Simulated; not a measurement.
**Ionisation of Sc: one atom, several choices of functional**

How much does the choice of functional matter for taking an electron from Sc? Both Sc ([Ar] 3d1 4s2) and Sc⁺ ([Ar] 3d1 4s1) are run for each choice.

The numbers are computed with a radial shooting solver on a logarithmic mesh, Libxc functionals (Dirac Kohn-Sham, spin-unpolarised, spherical densities, point nucleus; open shells fill j = l - 1/2 first), except any that are marked as measured or tabulated.

### 1 What is computed

| Quantity | Value |
| --- | --- |
| element | scandium (Z = 21) |
| charge | 0 |
| electrons | 21 |
| configuration | [Ar] 3d1 4s2 |
| ion | Sc⁺, [Ar] 3d1 4s1 |
| choices | OLYP; exchange-only B88; HCTH/407; exchange-only LDA; RPBE; B86b exchange with PBE correlation; LDA (Slater exchange, Perdew-Wang correlation); PBE; exchange-only PBE |

### 2 OLYP: Sc

The run's settings:

```text
Z 21
configuration [Ar] 3d1 4s2
relativity Dirac
functional optx,lyp
spin unpolarised
j_filling energy
nucleus point
c 137.035999084
```

### 3 OLYP: Sc⁺

Settings, as their differences from step 2:

```diff
@@ -1,3 +1,3 @@
 Z 21
-configuration [Ar] 3d1 4s2
+configuration [Ar] 3d1 4s1
 relativity Dirac
```

### 4 exchange-only B88: Sc

The run's settings:

```text
Z 21
configuration [Ar] 3d1 4s2
relativity Dirac
functional b88,
spin unpolarised
j_filling energy
nucleus point
c 137.035999084
```

### 5 exchange-only B88: Sc⁺

Settings, as their differences from step 4:

```diff
@@ -1,3 +1,3 @@
 Z 21
-configuration [Ar] 3d1 4s2
+configuration [Ar] 3d1 4s1
 relativity Dirac
```

### 6 HCTH/407: Sc

The run's settings:

```text
Z 21
configuration [Ar] 3d1 4s2
relativity Dirac
functional hcth_407
spin unpolarised
j_filling energy
nucleus point
c 137.035999084
```

### 7 HCTH/407: Sc⁺

Settings, as their differences from step 6:

```diff
@@ -1,3 +1,3 @@
 Z 21
-configuration [Ar] 3d1 4s2
+configuration [Ar] 3d1 4s1
 relativity Dirac
```

### 8 exchange-only LDA: Sc

The run's settings:

```text
Z 21
configuration [Ar] 3d1 4s2
relativity Dirac
functional lda,
spin unpolarised
j_filling energy
nucleus point
c 137.035999084
```

### 9 exchange-only LDA: Sc⁺

Settings, as their differences from step 8:

```diff
@@ -1,3 +1,3 @@
 Z 21
-configuration [Ar] 3d1 4s2
+configuration [Ar] 3d1 4s1
 relativity Dirac
```

### 10 RPBE: Sc

The run's settings:

```text
Z 21
configuration [Ar] 3d1 4s2
relativity Dirac
functional rpbe,pbe
spin unpolarised
j_filling energy
nucleus point
c 137.035999084
```

### 11 RPBE: Sc⁺

Settings, as their differences from step 10:

```diff
@@ -1,3 +1,3 @@
 Z 21
-configuration [Ar] 3d1 4s2
+configuration [Ar] 3d1 4s1
 relativity Dirac
```

### 12 B86b exchange with PBE correlation: Sc

The run's settings:

```text
Z 21
configuration [Ar] 3d1 4s2
relativity Dirac
functional b86_mgc,pbe
spin unpolarised
j_filling energy
nucleus point
c 137.035999084
```

### 13 B86b exchange with PBE correlation: Sc⁺

Settings, as their differences from step 12:

```diff
@@ -1,3 +1,3 @@
 Z 21
-configuration [Ar] 3d1 4s2
+configuration [Ar] 3d1 4s1
 relativity Dirac
```

### 14 LDA (Slater exchange, Perdew-Wang correlation): Sc

The run's settings:

```text
Z 21
configuration [Ar] 3d1 4s2
relativity Dirac
functional lda,pw
spin unpolarised
j_filling energy
nucleus point
c 137.035999084
```

### 15 LDA (Slater exchange, Perdew-Wang correlation): Sc⁺

Settings, as their differences from step 14:

```diff
@@ -1,3 +1,3 @@
 Z 21
-configuration [Ar] 3d1 4s2
+configuration [Ar] 3d1 4s1
 relativity Dirac
```

### 16 PBE: Sc

The run's settings:

```text
Z 21
configuration [Ar] 3d1 4s2
relativity Dirac
functional pbe,pbe
spin unpolarised
j_filling energy
nucleus point
c 137.035999084
```

### 17 PBE: Sc⁺

Settings, as their differences from step 16:

```diff
@@ -1,3 +1,3 @@
 Z 21
-configuration [Ar] 3d1 4s2
+configuration [Ar] 3d1 4s1
 relativity Dirac
```

### 18 exchange-only PBE: Sc

The run's settings:

```text
Z 21
configuration [Ar] 3d1 4s2
relativity Dirac
functional pbe,
spin unpolarised
j_filling energy
nucleus point
c 137.035999084
```

### 19 exchange-only PBE: Sc⁺

Settings, as their differences from step 18:

```diff
@@ -1,3 +1,3 @@
 Z 21
-configuration [Ar] 3d1 4s2
+configuration [Ar] 3d1 4s1
 relativity Dirac
```

Q: Predict the outcome of this session. Wanted: for each run, functional; E(Sc); Δ-SCF; −ε(HOMO); <r> HOMO; error.

As calculated:

```
                                    functional  E(Sc) (hartree)  Δ-SCF (eV)  −ε(HOMO) (eV)  <r> HOMO (bohr)  error (eV)
                                          OLYP       -764.37285       6.558          3.125            1.835       -0.00
                             exchange-only B88       -763.43011       6.291          2.446            1.913       -0.27
                                      HCTH/407       -764.46893       6.852          3.511            1.815       +0.29
                             exchange-only LDA       -760.65369       6.172          2.329            1.918       -0.39
                                          RPBE       -764.23443       6.817          3.198            1.868       +0.26
            B86b exchange with PBE correlation       -764.28814       6.923          3.266            1.865       +0.36
LDA (Slater exchange, Perdew-Wang correlation)       -762.32680       7.059          3.439            1.852       +0.50
                                           PBE       -764.06334       6.895          3.246            1.866       +0.33
                             exchange-only PBE       -763.23840       6.299          2.449            1.918       -0.26
```

The NIST Atomic Spectra Database lists 6.561 eV (measured). Nearest is OLYP (-0.00 eV off), farthest LDA (Slater exchange, Perdew-Wang correlation) (+0.50 eV). The ionisation energies span 0.89 eV, the total energies of Sc 104 eV: most of the change in the total cancels in the difference. Spin polarisation and multiplet splitting are left out, so open shells lie too high by an amount that depends on their filling.

**Sources of the measured values.**

NIST Atomic Spectra Database reports: ionisation energy of Sc 6.56149 eV.

Cost: 18 timed runs behind this needed 0.08 to 0.09 s of wall time each (median 0.09 s), on one thread (processor not recorded).
